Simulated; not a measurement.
# CH7BClNSi: single points with varied inputs

How do the results and run time of CH7BClNSi respond when the settings are drawn wide?

Computed with an electronic-structure code, Gaussian basis. Level: the settings change from run to run.

**1. The molecule**

An earlier PBE0-D4 in a triple-zeta def2 set relaxation fixed the geometry.

SMILES `BN(C)[SiH2]Cl`, 12 atoms, charge 0, spin multiplicity 1.

Atoms are counted from 1 here; the program's logs count them from 0.

Bond lengths: B1–N2 1.399 Å, B1–H6 1.198 Å, B1–H7 1.197 Å, N2–C3 1.461 Å, N2–Si4 1.736 Å, C3–H8 1.090 Å, C3–H9 1.094 Å, C3–H10 1.093 Å, Si4–Cl5 2.058 Å, Si4–H11 1.481 Å, Si4–H12 1.473 Å. Angles: N2–B1–H6 119.3°, N2–B1–H7 119.1°, H6–B1–H7 121.6°, B1–N2–C3 122.0°, B1–N2–Si4 121.0°, C3–N2–Si4 117.0°, N2–C3–H8 109.5°, N2–C3–H9 111.0°, N2–C3–H10 110.9°, H8–C3–H9 108.6°, H8–C3–H10 108.7°, H9–C3–H10 108.0°, N2–Si4–Cl5 109.9°, N2–Si4–H11 109.5°, N2–Si4–H12 109.7°, Cl5–Si4–H11 105.8°, Cl5–Si4–H12 108.9°, H11–Si4–H12 112.9°.

**2. PBE-QIDH/ANO-RCC-VTZP**

Options: charge +1, multiplicity 2, relativity set to none.

File in.yaml:

```yaml
crystal:
  periodic: [false, false, false]
  atoms:
    - {symbol: B, position_ang: [-0.301559, 1.623209, -0.072823]}
    - {symbol: N, position_ang: [0.030656, 0.264046, -0.076718]}
    - {symbol: C, position_ang: [1.351219, -0.209408, -0.483222]}
    - {symbol: Si, position_ang: [-1.121813, -0.938741, 0.411549]}
    - {symbol: Cl, position_ang: [-0.453460, -1.906440, 2.099848]}
    - {symbol: H, position_ang: [0.509883, 2.425970, -0.437230]}
    - {symbol: H, position_ang: [-1.392871, 1.954591, 0.289399]}
    - {symbol: H, position_ang: [1.951953, 0.634099, -0.822269]}
    - {symbol: H, position_ang: [1.274486, -0.934272, -1.299220]}
    - {symbol: H, position_ang: [1.866515, -0.693193, 0.350888]}
    - {symbol: H, position_ang: [-1.224996, -1.979970, -0.637159]}
    - {symbol: H, position_ang: [-2.413111, -0.295292, 0.710857]}
basis:
  gaussian: {orbitals: ANO-RCC-VTZP}
total_charge: 1
magnetization: {spin_polarized: true, initial_magnetization: 1}
hamiltonian: {xc: {name: PBE-QIDH}, pseudopotentials: {relativity: none}}
```

Started as:

```
$ dft run in.yaml --threads 4 --pin off --events-out ev --progress --plain --max-ram 10444MiB
```

The log of the run:

```text
Functional definition: PBE-QIDH
  name "PBE-QIDH"
  cite "Brémond, Sancho-García, Pérez-Jiménez & Adamo, J. Chem. Phys. 141, 031101 (2014) doi:10.1063/1.4890314"
  cite "Perdew, Burke & Ernzerhof, Phys. Rev. Lett. 77, 3865 (1996) doi:10.1103/PhysRevLett.77.3865"
  parameter a = 3^(-1/3)
  parameter c = 1/3
  exchange = (1 - a)*pbe_x + a*exact_x
  correlation = (1 - c)*pbe_c + c*(mp2_os + mp2_ss)
1492 factors; integrals over basis functions are off by at most 1.0e-3 eV
mean field evaluation 1: about -23664.2616 eV, gradient 4.2e1 eV
mean field evaluation 2: about -23664.3883 eV, gradient 4.2e1 eV
mean field evaluation 4: about -23672.2756 eV, gradient 7.4e0 eV
mean field evaluation 8: about -23673.3125 eV, gradient 3.1e0 eV
mean field evaluation 16: about -23673.6837 eV, gradient 3.7e-2 eV
mean field evaluation 32: about -23673.6838 eV, gradient 1.3e-5 eV
mean field -23673.68378826 eV, -869.9918326195 hartree, gradient 5.2e-6 eV, S^2 0.758478; 2 other end points of the search recorded, 0 dependent functions left out
13 core orbitals not correlated: weight in the atoms' cores, before any rotation towards them, 1.000 or more for the frozen orbitals, at most 0.000 for the correlated occupied ones
reference -23673.68380369 eV, -869.9918331862 hartree; 15, 14 occupied and 228, 229 virtual orbitals, 1492 factors
second order -23.02649974 eV of doubles, -0.00000000 eV of singles
WARN: the results are in doubt because the basis set is contracted for relativity, which is off
Total energy: -23681.35930360 eV, -870.2739026054 hartree
In doubt: the basis set is contracted for relativity, which is off
```

Run time: 26 s. Hardware: 4 threads of Intel Xeon Platinum 8259CL at 2.50GHz, shared host; peak memory 1.2 GiB.

⟨S²⟩ 0.758. The log holds a warning on this run.

**3. PBE-QIDH/pcseg-2**

This run has charge -1, multiplicity 2, atoms shaken by 0.03 Å, relativity set to none.

File in.yaml:

```yaml
crystal:
  periodic: [false, false, false]
  atoms:
    - {symbol: B, position_ang: [-0.276973, 1.559251, -0.043627]}
    - {symbol: N, position_ang: [0.018843, 0.294763, -0.083355]}
    - {symbol: C, position_ang: [1.328329, -0.269193, -0.456401]}
    - {symbol: Si, position_ang: [-1.158531, -0.990772, 0.424180]}
    - {symbol: Cl, position_ang: [-0.464998, -1.900809, 2.144017]}
    - {symbol: H, position_ang: [0.468023, 2.438635, -0.440949]}
    - {symbol: H, position_ang: [-1.416244, 1.924798, 0.284493]}
    - {symbol: H, position_ang: [1.993065, 0.587772, -0.826642]}
    - {symbol: H, position_ang: [1.288898, -0.935664, -1.295680]}
    - {symbol: H, position_ang: [1.836953, -0.696474, 0.328837]}
    - {symbol: H, position_ang: [-1.207528, -1.947300, -0.611182]}
    - {symbol: H, position_ang: [-2.442003, -0.291014, 0.722572]}
basis:
  gaussian: {orbitals: pcseg-2}
total_charge: -1
magnetization: {spin_polarized: true, initial_magnetization: 1}
hamiltonian: {xc: {name: PBE-QIDH}, pseudopotentials: {relativity: none}}
```

The command is unchanged.

The log of the run, cut to the lines that bear on the results:

```text
Functional definition: PBE-QIDH
  name "PBE-QIDH"
  cite "Brémond, Sancho-García, Pérez-Jiménez & Adamo, J. Chem. Phys. 141, 031101 (2014) doi:10.1063/1.4890314"
  cite "Perdew, Burke & Ernzerhof, Phys. Rev. Lett. 77, 3865 (1996) doi:10.1103/PhysRevLett.77.3865"
[...]
1525 factors; integrals over basis functions are off by at most 8.7e-4 eV
[...]
mean field -23694.98160128 eV, -870.7745128115 hartree, gradient 5.5e-6 eV, S^2 0.753901; 8 other end points of the search recorded, 0 dependent functions left out
13 core orbitals not correlated: weight in the atoms' cores, before any rotation towards them, 1.000 or more for the frozen orbitals, at most 0.000 for the correlated occupied ones
reference -23694.98161829 eV, -870.7745134369 hartree; 16, 15 occupied and 227, 228 virtual orbitals, 1525 factors
second order -24.69474460 eV of doubles, -0.00000000 eV of singles
Total energy: -23703.21319983 eV, -871.0770184787 hartree
```

It took 48 s on 4 threads of Intel Xeon Platinum 8259CL at 2.50GHz, shared host; peak memory 1.1 GiB.

⟨S²⟩ 0.754.

**4. wB97X-V/def2-mTZVPP**

Options: charge +1, multiplicity 2, restricted open-shell orbitals, relativity set to none.

File in.yaml:

```yaml
crystal:
  periodic: [false, false, false]
  atoms:
    - {symbol: B, position_ang: [-0.301559, 1.623209, -0.072823]}
    - {symbol: N, position_ang: [0.030656, 0.264046, -0.076718]}
    - {symbol: C, position_ang: [1.351219, -0.209408, -0.483222]}
    - {symbol: Si, position_ang: [-1.121813, -0.938741, 0.411549]}
    - {symbol: Cl, position_ang: [-0.453460, -1.906440, 2.099848]}
    - {symbol: H, position_ang: [0.509883, 2.425970, -0.437230]}
    - {symbol: H, position_ang: [-1.392871, 1.954591, 0.289399]}
    - {symbol: H, position_ang: [1.951953, 0.634099, -0.822269]}
    - {symbol: H, position_ang: [1.274486, -0.934272, -1.299220]}
    - {symbol: H, position_ang: [1.866515, -0.693193, 0.350888]}
    - {symbol: H, position_ang: [-1.224996, -1.979970, -0.637159]}
    - {symbol: H, position_ang: [-2.413111, -0.295292, 0.710857]}
basis:
  gaussian: {orbitals: def2-mTZVPP}
total_charge: 1
magnetization: {spin_polarized: false, initial_magnetization: 1}
hamiltonian: {xc: {name: wB97X-V}, pseudopotentials: {relativity: none}}
output: {forces: true}
```

Same command.

The log of the run, cut to the lines that bear on the results:

```text
Functional definition: wB97X-V
  name "wB97X-V"
  cite "Mardirossian & Head-Gordon, Phys. Chem. Chem. Phys. 16, 9904 (2014) doi:10.1039/C3CP54374A"
  cite "Becke, J. Chem. Phys. 107, 8554 (1997) doi:10.1063/1.475007"
  cite "Vydrov & Van Voorhis, J. Chem. Phys. 133, 244103 (2010) doi:10.1063/1.3521275"
[...]
      + integral(e_c_pw_opposite_spin*poly(b97_u_opposite, cos0, cos1)) + vv10(b, c)
1394 factors; integrals over basis functions are off by at most 1.1e-3 eV
373 factors; integrals over basis functions are off by at most 7.9e-6 eV
[...]
mean field -23707.36434793 eV, -871.2295703577 hartree, gradient 3.5e-5 eV, S^2 0.750000; 6 other end points of the search recorded, 0 dependent functions left out
[...]
reference -23707.36434576 eV, -871.2295702782 hartree; 28, 27 occupied and 123, 124 virtual orbitals, 1394 factors
Total energy: -23707.36434576 eV, -871.2295702782 hartree
[...]
Atom 2 at     1.351219    -0.209408    -0.483222 Å, force    -0.202886     1.352762    -0.248634 eV/Å
Atom 3 at    -1.121813    -0.938741     0.411549 Å, force    -2.526922    -2.757249     1.363886 eV/Å
Atom 4 at    -0.453460    -1.906440     2.099848 Å, force     0.177915     0.535490    -0.424644 eV/Å
Atom 5 at     0.509883     2.425970    -0.437230 Å, force    -0.124605    -0.287869     0.064503 eV/Å
Atom 6 at    -1.392871     1.954591     0.289399 Å, force     0.234293    -0.211559    -0.051217 eV/Å
Atom 7 at     1.951953     0.634099    -0.822269 Å, force     0.017050     0.070353     0.042617 eV/Å
Atom 8 at     1.274486    -0.934272    -1.299220 Å, force    -0.251455    -0.414718     0.000961 eV/Å
Atom 9 at     1.866515    -0.693193     0.350888 Å, force    -0.078599    -0.367806     0.347108 eV/Å
Atom 10 at    -1.224996    -1.979970    -0.637159 Å, force     0.269121     0.368594    -0.214967 eV/Å
Atom 11 at    -2.413111    -0.295292     0.710857 Å, force     0.263371     0.185740    -0.102865 eV/Å
Dipole moment:     0.410940     0.569486    -0.818264 e Å
```

Wall time 24 s (4 threads of Intel Xeon Platinum 8259CL at 2.50GHz, shared host); peak memory 0.76 GiB.

Largest force 4.797 eV/Å.

**5. revPBE0/6-31++G****

in.yaml, as its differences from that of step 4:

```diff
@@ -16,6 +16,3 @@
 basis:
-  gaussian: {orbitals: def2-mTZVPP}
-total_charge: 1
-magnetization: {spin_polarized: false, initial_magnetization: 1}
-hamiltonian: {xc: {name: wB97X-V}, pseudopotentials: {relativity: none}}
-output: {forces: true}
+  gaussian: {orbitals: "6-31++G**"}
+hamiltonian: {xc: {name: revPBE0}}
```

The command is unchanged.

The log of the run, cut to the lines that bear on the results:

```text
Functional definition: revPBE0
  name "revPBE0"
  cite "Zhang & Yang, Phys. Rev. Lett. 80, 890 (1998) doi:10.1103/PhysRevLett.80.890"
  cite "Adamo & Barone, J. Chem. Phys. 110, 6158 (1999) doi:10.1063/1.478522"
  cite "Perdew, Burke & Ernzerhof, Phys. Rev. Lett. 77, 3865 (1996) doi:10.1103/PhysRevLett.77.3865"
[...]
1518 factors; their error is unknown
[...]
mean field -23714.66072034 eV, -871.4977070982 hartree, gradient 3.7e-5 eV, S^2 0.000000; 0 other end points of the search recorded, 0 dependent functions left out
reference -23714.66081693 eV, -871.4977106476 hartree; 28, 28 occupied and 117, 117 virtual orbitals, 1518 factors
Total energy: -23714.66081693 eV, -871.4977106476 hartree
```

Wall time 2 s (4 threads of Intel Xeon Platinum 8259CL at 2.50GHz, shared host).

**6. CAM-B3LYP/def2-mTZVPP**

This run has atoms shaken by 0.08 Å, D3(BJ) dispersion.

File in.yaml:

```yaml
crystal:
  periodic: [false, false, false]
  atoms:
    - {symbol: B, position_ang: [-0.253352, 1.762195, -0.102448]}
    - {symbol: N, position_ang: [-0.038933, 0.201870, -0.074742]}
    - {symbol: C, position_ang: [1.404638, -0.277061, -0.451925]}
    - {symbol: Si, position_ang: [-1.114626, -0.911428, 0.441872]}
    - {symbol: Cl, position_ang: [-0.417550, -1.876519, 2.141569]}
    - {symbol: H, position_ang: [0.459312, 2.388506, -0.418074]}
    - {symbol: H, position_ang: [-1.402329, 2.067926, 0.288339]}
    - {symbol: H, position_ang: [1.962053, 0.596435, -0.756980]}
    - {symbol: H, position_ang: [1.181654, -1.043371, -1.269501]}
    - {symbol: H, position_ang: [1.746975, -0.780732, 0.398204]}
    - {symbol: H, position_ang: [-1.181679, -1.941549, -0.659617]}
    - {symbol: H, position_ang: [-2.448836, -0.141978, 0.641901]}
basis:
  gaussian: {orbitals: def2-mTZVPP}
hamiltonian: {xc: {name: CAM-B3LYP}, dispersion: d3bj}
```

The command is unchanged.

The log of the run, cut to the lines that bear on the results:

```text
Functional definition: CAM-B3LYP
  name "CAM-B3LYP"
  cite "Yanai, Tew & Handy, Chem. Phys. Lett. 393, 51 (2004) doi:10.1016/j.cplett.2004.06.011"
  cite "Iikura, Tsuneda, Yanai & Hirao, J. Chem. Phys. 115, 3540 (2001) doi:10.1063/1.1383587"
  cite "Becke, Phys. Rev. A 38, 3098 (1988) doi:10.1103/PhysRevA.38.3098"
  cite "Lee, Yang & Parr, Phys. Rev. B 37, 785 (1988) doi:10.1103/PhysRevB.37.785"
  cite "Vosko, Wilk & Nusair, Can. J. Phys. 58, 1200 (1980) doi:10.1139/p80-159"
[...]
  # Exact exchange under (alpha + beta erf(omega r))/r, Becke's under what is left of 1/r.
[...]
1424 factors; their error is unknown
474 factors; integrals over basis functions are off by at most 1.2e-5 eV
[...]
mean field -23718.84434219 eV, -871.6514523652 hartree, gradient 3.9e-5 eV, S^2 0.000000; 0 other end points of the search recorded, 0 dependent functions left out
reference -23718.84448926 eV, -871.6514577700 hartree; 28, 28 occupied and 123, 123 virtual orbitals, 1424 factors
Total energy: -23719.09124781 eV, -871.6605259794 hartree
```

Run time: 2 s. Hardware: 4 threads of Intel Xeon Platinum 8259CL at 2.50GHz, shared host.

(Part 1 of 2 ends here.)
